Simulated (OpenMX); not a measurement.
## CrBr2 under changes of volume

One of the cells (29.557 Å³/atom); the others are scaled copies at fixed shape and fractional positions:

```
Br Cr
1.0
     3.74467   -1.83106    0.00000
     3.74467    1.83106    0.00000
    -0.72685    0.00000    6.46595
Br Cr
2 1
Direct
  0.35423 0.35423 0.76677
  0.64577 0.64577 0.23323
  0.00000 0.00000 0.00000
```

The cell is a database's computed one.

```yaml
Program: OpenMX 3.8.5
Functional: PBE
Potentials_or_basis: OpenMX 2013 PBE set, Br7.0-s3p2d1, Cr6.0-s2p2d1, fixed grid of 40 × 40 × 80 points
k_mesh: 9 × 9 × 5
Occupations: fermi-dirac, width 0.05 eV
Spin: collinear spin, ferromagnetic start
Starting_moments: "[0.0, 0.0, 3.0] μB"
```

```tsv
volume (Å³/atom)	energy over the lowest point (meV/atom)	gap on the mesh (eV)	largest force (eV/Å)
27.783	?	?	?
28.374	2.96	0.53	0.360
28.966	0.00	0.53	0.197
29.557	0.30	0.52	0.079
30.148	3.50	0.51	0.137
30.739	9.28	0.51	0.258
31.330	17.34	0.50	0.375
```

Task: What does the run at 27.783 Å³/atom give?

Result: Energy over the lowest point 9.57 meV/atom; gap on the mesh 0.54 eV; largest force 0.540 eV/Å.

Worked out: A Birch-Murnaghan fit of order 3 (a polynomial in V^(-2/3)) to the other rows has its minimum at 29.20 Å³/atom with B0 = V·E''(V) = 42 GPa and B' = 4.8 at fixed shape and positions, which overstates the stiffness. It gives 9.59 meV/atom at 27.783 Å³/atom, against the run's 9.57. 

Energies are extrapolated to zero smearing.

Caveats: the transition metal has a single d function, too few for pressures, volumes and moments; an odd mesh through Γ misses points on the zone boundary, where band edges often lie; this functional lacks dispersion, which binds the layers, so the pressure and a relaxed spacing across them are unreliable; the basis of atomic orbitals isn't converged, which shifts pressures, moduli and gaps. Spin-orbit coupling on Br is left out.

Cost: 7 timed runs behind this (PBE single point; inputs of 3 atoms) took 75 to 90 s of wall time each (median 83 s), on one thread of Arm Neoverse V2. Launch command: `openmx CrBr2.dat -nt 1 > CrBr2.std`. The hosts were shared with other jobs.
